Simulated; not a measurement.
**Ionising cadmium step by step, Cd to Cd¹⁰⁺**

How much does each further electron of cadmium cost? Each ion is computed in its NIST ground configuration. Each value is a difference of total energies (Δ-SCF).

Program: a radial shooting solver on a logarithmic mesh, Libxc functionals. Level of theory: scalar-relativistic Kohn-Sham, LDA (Slater exchange, Perdew-Wang correlation), spin-polarised, spherical densities, point nucleus; open shells are filled with parallel spins first. These are calculated values, not measurements, unless marked.

## Step 1: What is computed

* element: cadmium (Z = 48)
* charges: 0 to 10
* first configuration: [Kr] 4d10 5s2
* last configuration: [Kr] 4d2

The outer shells:

Cd
```
[Kr] core
4d [↑↓][↑↓][↑↓][↑↓][↑↓]
5s [↑↓]
```

Cd¹⁰⁺
```
[Kr] core
4d [↑ ][↑ ][  ][  ][  ]
```

## Step 2: Cd, [Kr] 4d10 5s2

Input:

```text
Z 48
configuration [Kr] 4d10 5s2
relativity scalar-relativistic
functional lda,pw
spin polarised
nucleus point
c 137.035999084
```

## Step 3: Cd⁺, [Kr] 4d10 5s1

Input:

```text
Z 48
configuration [Kr] 4d10 5s1
relativity scalar-relativistic
functional lda,pw
spin polarised
nucleus point
c 137.035999084
```

## Step 4: Cd²⁺, [Kr] 4d10

Input:

```text
Z 48
configuration [Kr] 4d10
relativity scalar-relativistic
functional lda,pw
spin polarised
nucleus point
c 137.035999084
```

## Step 5: Cd³⁺, [Kr] 4d9

Input:

```text
Z 48
configuration [Kr] 4d9 5s0 5p0
relativity scalar-relativistic
functional lda,pw
spin polarised
nucleus point
c 137.035999084
```

## Step 6: Cd⁴⁺, [Kr] 4d8

Input:

```text
Z 48
configuration [Kr] 4d8
relativity scalar-relativistic
functional lda,pw
spin polarised
nucleus point
c 137.035999084
```

## Step 7: Cd⁵⁺, [Kr] 4d7

Input:

```text
Z 48
configuration [Kr] 4d7 5s0 5p0
relativity scalar-relativistic
functional lda,pw
spin polarised
nucleus point
c 137.035999084
```

## Step 8: Cd⁶⁺, [Kr] 4d6

Input:

```text
Z 48
configuration [Kr] 4d6 5s0 5p0
relativity scalar-relativistic
functional lda,pw
spin polarised
nucleus point
c 137.035999084
```

## Step 9: Cd⁷⁺, [Kr] 4d5

Input:

```text
Z 48
configuration [Kr] 4d5
relativity scalar-relativistic
functional lda,pw
spin polarised
nucleus point
c 137.035999084
```

## Step 10: Cd⁸⁺, [Kr] 4d4

Input:

```text
Z 48
configuration [Kr] 4d4
relativity scalar-relativistic
functional lda,pw
spin polarised
nucleus point
c 137.035999084
```

## Step 11: Cd⁹⁺, [Kr] 4d3

Input:

```text
Z 48
configuration [Kr] 4d3
relativity scalar-relativistic
functional lda,pw
spin polarised
nucleus point
c 137.035999084
```

## Step 12: Cd¹⁰⁺, [Kr] 4d2

Input:

```text
Z 48
configuration [Kr] 4d2 5s0 5p0
relativity scalar-relativistic
functional lda,pw
spin polarised
nucleus point
c 137.035999084
```

What does the calculation give? Wanted: for each run, species; configuration; Δ-SCF; −ε(HOMO); NIST; error.

As calculated:

```csv
species,configuration,Δ-SCF (eV),−ε(HOMO) (eV),NIST (eV),error (%)
Cd,[Kr] 4d10 5s2,9.418,5.955,8.994 (exp.),+4.7
Cd⁺,[Kr] 4d10 5s1,17.718,13.802,16.908 (exp.),+4.8
Cd²⁺,[Kr] 4d10,38.078,30.710,37.47 (exp.),+1.6
Cd³⁺,[Kr] 4d9,53.682,45.682,51 (theory),+5.3
Cd⁴⁺,[Kr] 4d8,70.420,61.887,68 (theory),+3.7
Cd⁵⁺,[Kr] 4d7,88.133,79.139,87 (theory),+1.3
Cd⁶⁺,[Kr] 4d6,106.69,97.298,105 (theory),+1.6
Cd⁷⁺,[Kr] 4d5,131.37,121.23,130 (theory),+1.0
Cd⁸⁺,[Kr] 4d4,152.18,141.68,150 (theory),+1.5
Cd⁹⁺,[Kr] 4d3,173.72,162.87,173 (theory),+0.4
```

What this shows: Reference values: NIST Atomic Spectra Database (exp. measured, semi-emp. semi-empirical, theory a theoretical value adopted there). The steepest step, after dividing by the final charge, comes at Cd²⁺ in [Kr] 4d10, where the value goes from 17.718 to 38.078 eV. There the highest level belongs to another shell. Against the measured or semi-empirical entries the Δ-SCF values err by +3.7 % on average (signed), at worst +4.8 % (Cd⁺). Minus the highest eigenvalue gives 63 to 94 % of the Δ-SCF value along the ladder. Open shells are spherical and high-spin; term and fine-structure splittings are not resolved.

**Sources of the measured values.**

NIST Atomic Spectra Database reports: ionisation energy of Cd 8.99382 eV; ionisation energy of Cd⁺ 16.9083 eV; ionisation energy of Cd²⁺ 37.468 ± 0.006 eV.

Time and hardware: 11 timed runs behind this took 0.24 to 5.6 s of wall time each (median 0.26 s), on one thread (processor not recorded).
